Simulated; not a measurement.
Nudged elastic band run: Sn$_{6}$CO$_{12}$F$_{2}$

Input:

```yaml
crystal:
  lattice:
    - [5.716715, 0.0, 0.0]
    - [1.792358, 5.42847, 0.0]
    - [0.0, 0.0, 19.048983]
  atoms:
    - { symbol: Sn, position: [0.0, 0.0, 0.0524962] }
    - { symbol: Sn, position: [0.3806538, 0.3806538, 0.1132363] }
    - { symbol: O, position: [0.1604429, 0.1604429, 0.127085] }
    - { symbol: O, position: [0.0736538, 0.6876538, 0.1132363] }
    - { symbol: O, position: [0.6008648, 0.6008648, 0.0993875] }
    - { symbol: O, position: [0.6876538, 0.0736538, 0.1132363] }
    - { symbol: Sn, position: [0.74674016, 0.7480292, 0.1777118] }
    - { symbol: Sn, position: [0.14141411, 0.14343908, 0.23783191] }
    - { symbol: O, position: [0.90998322, 0.92509406, 0.2507462] }
    - { symbol: O, position: [0.82661201, 0.44959718, 0.24504984] }
    - { symbol: O, position: [0.36344491, 0.35777822, 0.2223527] }
    - { symbol: O, position: [0.44264718, 0.82290496, 0.24265798] }
    - { symbol: Sn, position: [0.49509956, 0.49998542, 0.30471123] }
    - { symbol: Sn, position: [0.95152001, 0.95251907, 0.35886804] }
    - { symbol: O, position: [0.71939168, 0.74431537, 0.43801626] }
    - { symbol: O, position: [0.65527708, 0.24138412, 0.37974175] }
    - { symbol: O, position: [0.1721112, 0.15146911, 0.34271552] }
    - { symbol: O, position: [0.21659416, 0.63682913, 0.37534659] }
    - { symbol: C, position: [0.76121743, 0.56822558, 0.47575982] }
    - { symbol: F, position: [0.97793519, 0.41129314, 0.4897419] }
    - { symbol: F, position: [0.59334267, 0.51860564, 0.51481879] }
basis:
  ecutwfc: 420.0
kpoints:
  mp_grid: { grid: [2, 2, 1] }
hamiltonian:
  xc: pbe
  pseudopotentials: { kind: paw, paw: { folder: soft_1 } }
scf:
  occupations: { method: gaussian, width: 0.05 }
  lower_state_search: "off"
neb:
  images: 5
  f_tol: 0.05
  initial_path: idpp
  max_iterations: 60
  optimiser: lbfgs
  spring: 1.0
  constraints: [{ sites: [0, 1, 2, 3, 4, 5] }]
  final_atoms:
    - { symbol: Sn, position: [0.0, 0.0, 0.05249624] }
    - { symbol: Sn, position: [0.38065387, 0.38065384, 0.11323627] }
    - { symbol: O, position: [0.16044293, 0.16044291, 0.12708499] }
    - { symbol: O, position: [0.07365386, 0.68765383, 0.11323627] }
    - { symbol: O, position: [0.60086481, 0.60086476, 0.09938754] }
    - { symbol: O, position: [0.68765387, 0.07365384, 0.11323627] }
    - { symbol: Sn, position: [0.74952512, 0.75287446, 0.17543331] }
    - { symbol: Sn, position: [0.14367974, 0.13704318, 0.2408779] }
    - { symbol: O, position: [0.92153276, 0.90847903, 0.2510397] }
    - { symbol: O, position: [0.83360379, 0.44714528, 0.24226788] }
    - { symbol: O, position: [0.36398779, 0.35466083, 0.22229148] }
    - { symbol: O, position: [0.44976341, 0.8281876, 0.24224399] }
    - { symbol: Sn, position: [0.52169669, 0.49842721, 0.29965123] }
    - { symbol: Sn, position: [0.97042949, 0.89029797, 0.36181883] }
    - { symbol: O, position: [0.717775, 0.54511341, 0.42005814] }
    - { symbol: O, position: [0.59396207, 0.13591708, 0.35195675] }
    - { symbol: O, position: [0.10465403, 0.15996755, 0.34676956] }
    - { symbol: O, position: [0.26811687, 0.6024815, 0.37016167] }
    - { symbol: C, position: [0.81865414, 0.69004286, 0.43830303] }
    - { symbol: F, position: [0.51639332, 1.1659214, 0.42482287] }
    - { symbol: F, position: [0.8661498, 0.70932632, 0.50727317] }
  order_check: true
```

Run as:

```bash
$ dft run input.yaml --threads 2 --pin off --max-ram 5120MiB --backend cpu --events-out ev --progress --plain --runs-dir out
```

Output, in part (warnings, iteration lines):

```
NEB end point (image 0): max|allowed force component| = 2.842e-2 eV/Å (the criterion of neb.relax_end_points is 1.000e-2)
NEB end point (image 6): max|allowed force component| = 2.576e-2 eV/Å (the criterion of neb.relax_end_points is 1.000e-2)
NEB iter   1: max|band force component| = 5.287e0 eV/Å  barrier→ = 4.8348 eV  barrier← = 1.6505 eV  Δτ_max = 0.1057 Å  (136 SCF iters)
NEB iter   2: max|band force component| = 6.403e0 eV/Å  barrier→ = 4.7451 eV  barrier← = 1.5608 eV  Δτ_max = 0.0928 Å  (77 SCF iters)
NEB iter   3: max|band force component| = 4.596e0 eV/Å  barrier→ = 4.6959 eV  barrier← = 1.5117 eV  Δτ_max = 0.2000 Å  (63 SCF iters)
NEB iter   4: max|band force component| = 3.044e0 eV/Å  barrier→ = 4.6272 eV  barrier← = 1.4429 eV  Δτ_max = 0.2000 Å  (58 SCF iters)
NEB iter   5: max|band force component| = 3.419e0 eV/Å  barrier→ = 4.5856 eV  barrier← = 1.4013 eV  Δτ_max = 0.0534 Å  (54 SCF iters)
NEB iter   6: max|band force component| = 2.717e0 eV/Å  barrier→ = 4.5700 eV  barrier← = 1.3857 eV  Δτ_max = 0.0599 Å  (49 SCF iters)
NEB iter   7: max|band force component| = 1.743e0 eV/Å  barrier→ = 4.5539 eV  barrier← = 1.3696 eV  Δτ_max = 0.0740 Å  (50 SCF iters)
NEB iter   8: max|band force component| = 1.786e0 eV/Å  barrier→ = 4.5342 eV  barrier← = 1.3500 eV  Δτ_max = 0.0347 Å  (52 SCF iters)
[... lines left out ...]
NEB iter  60: max|band force component| = 1.026e0 eV/Å  barrier→ = 4.2088 eV  barrier← = 1.0246 eV  CI = image 5  Δτ_max = 0.0066 Å  (38 SCF iters)
Error: NEB band did not converge after 60 iterations: max|band force component| = 1.03e0 eV/Å (threshold 5.0e-2); raise `neb.max_iterations` in a new run, which can start from the last band evaluated (`neb.initial_path`, with `crystal.atoms` and `neb.final_atoms` set to its first and last images), …
```

The run ended unconverged. The band didn't meet its force threshold, so its energies are provisional: the largest band force was still 1.03 eV/Å, and over the last iterations the top stayed at 4.21 eV. Limits of this set-up: coarse k mesh, thin slab, slab without dipole correction.

Final band (atoms are numbered from 1 in the order of the input):

```
image  path coordinate (Å)  energy (eV)  C19–F20 (Å)  Sn14–C19 (Å)
    0                 0.00         0.00         1.31          3.53
    1                 1.08         0.05         1.31          3.39
    2                 2.19         0.08         1.32          3.26
    3                 3.38         0.24         1.32          3.12
    4                 4.74         0.74         1.32          2.99
    5                 6.22         4.21         2.24          2.22
    6                 6.99         3.18         2.74          2.19
```

Run time: 32 min on 2 threads of Intel(R) Xeon(R) Platinum 8375C CPU @ 2.90GHz (Ice Lake), on a shared host, peak memory 1.8 GiB.
